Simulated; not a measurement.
LiRh:

```xyz
2
Lattice="2.6523 0.0000 0.0000 -1.3262 2.2970 0.0000 0.0000 0.0000 4.3266" Properties=species:S:1:pos:R:3 pbc="T T T"
Rh    1.3262    0.7657    0.0000
Li    0.0000    0.0000    2.1633
```

The cell comes from a database or a generator and needn't be the stable form of this composition.

| Item | Value |
| --- | --- |
| Program | unnamed code |
| Task | relaxation of cell and atoms |
| Functional | PBE |
| Dispersion | D4 |
| Potentials or basis | built-in PAW |
| Cutoff | 420 eV (not typed: the program's choice for these potentials) |
| k mesh | 11 × 11 × 6 |
| Occupations | fermi-dirac, width 0.05 eV |
| Spin | no spin polarisation |

At the start: volume 13.18 Å³/atom.

**Question.** How do energy, volume and symmetry change on relaxing?

**Answer.** It ends after 4 steps and the volume is 12.91 Å³/atom (-2.1 %); space group P-6m2 (No. 187, to 0.05 Å).

Step by step:
```tsv
step	energy change (eV)	largest force (eV/Å)	volume (Å³)
1	0.0000	0.0000	26.36
2	-0.0044	0.0000	25.73
3	-0.0045	0.0000	25.81
4	-0.0043	0.0000	25.81
```

Final structure:
```
CELL_PARAMETERS angstrom
2.64466 0.00000 0.00000
-1.32233 2.29034 0.00000
0.00000 0.00000 4.26148
ATOMIC_POSITIONS crystal
Rh 0.66667 0.33333 0.00000
Li 0.00000 0.00000 0.50000
```

Caveat: the plane-wave basis is chosen anew once the cell has moved, so the energies of steps on either side of that aren't comparable.

The PBE+D4 cell relaxation behind this (2 atoms in its input) took 9.1 s on 2 threads of Intel Xeon at 2.5 GHz (Skylake/Cascade Lake), with a peak memory of 0.35 GiB. Command: `dft run input.yaml --threads 2 --pin off --max-ram 5632MiB --backend cpu --events-out ev --progress --plain --runs-dir out`. The host was shared, and the program was a development build.
